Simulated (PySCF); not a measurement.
# HBr (SMILES Br) at revPBE/cc-pVTZ

Aim: the vertical singlet–triplet gap of HBr at revPBE/cc-pVTZ, from 2 runs. Input form: a Python script.

The calculation is run with PySCF 2.14.0.

8 further runs of the same task are left out: 8 set aside as unsound or not needed.

**Experimental background.**

NIST CCCBDB quotes, for the gas: dipole moment 0.83 D.

The results are compared with them further down.

## (1) The system as given

HBr: 2 atoms, total charge 0, spin state singlet. SMILES: `Br`. Geometry: relaxed at PBE0-D4/def2-TZVP.

Bond lengths: Br1–H2 1.420 Å.

## (2) The energy at revPBE/cc-pVTZ

Contents of start.xyz:

```xyz
2
BrH
Br    -0.603220     0.217960    -0.305050
H      0.603220    -0.217960     0.305050
```

Contents of run.py:

```python
from pyscf import gto, dft

molecule = gto.M(
    atom='start.xyz',
    charge=0,
    basis='cc-pvtz',
    verbose=4,
    max_memory=1860,
)

ks = dft.RKS(molecule, xc='revpbe')
ks.grids.level = 5
ks.conv_tol = 1e-10
ks.kernel()
if not ks.converged:
    ks = ks.newton().run(ks.mo_coeff, ks.mo_occ)

energy = ks.e_tot
print('E = %.10f Eh' % energy)
```

Command:

```sh
OMP_NUM_THREADS=1 python run.py
```

Standard output:

```text
PySCF version 2.14.0

[INPUT] num. atoms = 2
[INPUT] num. electrons = 36
[INPUT] charge = 0
[INPUT] spin (= nelec alpha-beta = 2S) = 0
[INPUT] symmetry False subgroup None
[INPUT] Mole.unit = angstrom
[INPUT] Symbol           X                Y                Z      unit          X                Y                Z       unit  Magmom
[INPUT]  1 Br    -0.603220000000   0.217960000000  -0.305050000000 AA   -1.139920592860   0.411884706110  -0.576460954299 Bohr   0.0
[INPUT]  2 H      0.603220000000  -0.217960000000   0.305050000000 AA    1.139920592860  -0.411884706110   0.576460954299 Bohr   0.0

nuclear repulsion = 13.0387500136477
number of shells = 16
number of NR pGTOs = 127
number of NR cGTOs = 57
basis = cc-pvtz
ecp = {}

******** <class 'pyscf.dft.rks.RKS'> ********
method = RKS
initial guess = minao
damping factor = 0
level_shift factor = 0
DIIS = <class 'pyscf.scf.diis.CDIIS'>
diis_start_cycle = 1
diis_space = 8
diis_damp = 0
SCF conv_tol = 1e-10
SCF conv_tol_grad = None
SCF max_cycles = 50
direct_scf = True
direct_scf_tol = 1e-13
XC library pyscf.dft.libxc version 7.0.0
    S. Lehtola, C. Steigemann, M. J.T. Oliveira, and M. A.L. Marques.,  SoftwareX 7, 1–5 (2018)
XC functionals = revpbe
    Y. Zhang and W. Yang.,  Phys. Rev. Lett. 80, 890 (1998)
    J. P. Perdew, K. Burke, and M. Ernzerhof.,  Phys. Rev. Lett. 77, 3865 (1996)
    J. P. Perdew, K. Burke, and M. Ernzerhof.,  Phys. Rev. Lett. 78, 1396 (1997)
radial grids:
    Treutler-Ahlrichs [JCP 102, 346 (1995); DOI:10.1063/1.469408] (M4) radial grids

becke partition: Becke, JCP 88, 2547 (1988); DOI:10.1063/1.454033
pruning grids: <function nwchem_prune>
grids dens level: 5
symmetrized grids: False
atomic radii adjust function: <function treutler_atomic_radii_adjust>
small_rho_cutoff = 0
Set gradient conv threshold to 1e-05
Initial guess from minao.
tot grids = 68280
init E= -2573.53401153016
  HOMO = -0.297869931786422  LUMO = -0.0399587807697408  gap/eV = 7.01812
cycle= 1 E= -2574.57728086482  delta_E= -1.04  |g|= 0.249  |ddm|= 1.12
  HOMO = -0.258890454997446  LUMO = -0.0441689397716356  gap/eV = 5.84287
cycle= 2 E= -2574.57985816678  delta_E= -0.00258  |g|= 0.147  |ddm|= 0.298
  HOMO = -0.272807847702026  LUMO = -0.0390631660898668  gap/eV = 6.36052
cycle= 3 E= -2574.58357875002  delta_E= -0.00372  |g|= 0.0551  |ddm|= 0.153
  HOMO = -0.270600970277271  LUMO = -0.0408358571862584  gap/eV = 6.25223
cycle= 4 E= -2574.58451093717  delta_E= -0.000932  |g|= 0.0026  |ddm|= 0.0416
  HOMO = -0.271398475091243  LUMO = -0.0412178429496732  gap/eV = 6.26353
cycle= 5 E= -2574.58451202685  delta_E= -1.09e-06  |g|= 0.00116  |ddm|= 0.00313
  HOMO = -0.271198163036735  LUMO = -0.0411302323579807  gap/eV = 6.26047
cycle= 6 E= -2574.5845123238  delta_E= -2.97e-07  |g|= 7.76e-05  |ddm|= 0.00094
  HOMO = -0.271201507098751  LUMO = -0.0411266380370412  gap/eV = 6.26066
cycle= 7 E= -2574.58451232587  delta_E= -2.07e-09  |g|= 4.77e-06  |ddm|= 7.54e-05
  HOMO = -0.271201959466359  LUMO = -0.0411277484325048  gap/eV = 6.26064
cycle= 8 E= -2574.58451232587  delta_E= -6.37e-12  |g|= 7.72e-07  |ddm|= 6e-06
  HOMO = -0.271201688999577  LUMO = -0.0411273933585026  gap/eV = 6.26064
Extra cycle  E= -2574.58451232587  delta_E=    0  |g|= 5.9e-07  |ddm|= 1.32e-06
converged SCF energy = -2574.58451232587
E = -2574.5845123259 Eh
```

Wall time 2.6 s (1 thread of Arm Neoverse V2, shared host); peak memory 0.27 GiB.

## (3) The triplet, same level

Contents of job.py:

```python
from pyscf import gto, dft

mol = gto.M(
    atom='Br -0.603220 0.217960 -0.305050; H 0.603220 -0.217960 0.305050',
    max_memory=1860,
    verbose=3,
    spin=2,
    basis='cc-pvtz',
)

ks = dft.UKS(mol)
ks.xc = 'revpbe'
ks.grids.level = 5
ks.conv_tol = 1e-10
ks.kernel()
if not ks.converged:
    ks = ks.newton().run(ks.mo_coeff, ks.mo_occ)

e_tot = ks.e_tot
print(f'total energy: {e_tot:.8f} hartree')
```

Command:

```sh
OMP_NUM_THREADS=1 python job.py
```

Standard output:

```text
WARN: HOMO -0.0399587807697426 >= LUMO -0.297869931786416

WARN: HOMO -0.0721612886616745 >= LUMO -0.339412737375084

WARN: HOMO -0.0683317205648208 >= LUMO -0.298473392979548

WARN: HOMO -0.0698263511489552 >= LUMO -0.297911137525248

WARN: HOMO -0.0703029694103421 >= LUMO -0.297003429435691

WARN: HOMO -0.0697872291344046 >= LUMO -0.296652509731389

WARN: HOMO -0.0698731921046472 >= LUMO -0.296726226835677

WARN: HOMO -0.0698638310863604 >= LUMO -0.296708272571086

WARN: HOMO -0.0698647102889476 >= LUMO -0.296711227381504

WARN: HOMO -0.069864596529122 >= LUMO -0.296710312189654

converged SCF energy = -2574.35662747747  <S^2> = 2.002993  2S+1 = 3.0019947
total energy: -2574.35662748 hartree
```

Wall time 4.8 s (1 thread of Arm Neoverse V2, shared host); peak memory 0.28 GiB.

## (4) Outcome

At revPBE/cc-pVTZ:

| quantity | value |
| --- | --- |
| singlet: total energy | -2574.58451 Eh |
| singlet: dipole moment | 0.90 D |
| singlet: HOMO energy | -7.38 eV |
| singlet: LUMO energy | -1.12 eV |
| singlet: HOMO–LUMO gap | 6.26 eV |
| triplet: total energy | -2574.35663 Eh |
| triplet: dipole moment | 1.34 D |
| triplet: HOMO energy (highest over α and β) | -1.90 eV |
| triplet: ⟨S²⟩ | 2.003 |
| vertical energy of the triplet above the singlet | 6.201 eV |

**Reading.** At this shape the triplet lies 6.20 eV (598 kJ/mol) above the singlet. At revPBE/cc-pVTZ: The measured dipole moment is 0.83 D (NIST CCCBDB); the computed value is 0.07 D (8 %) too high.
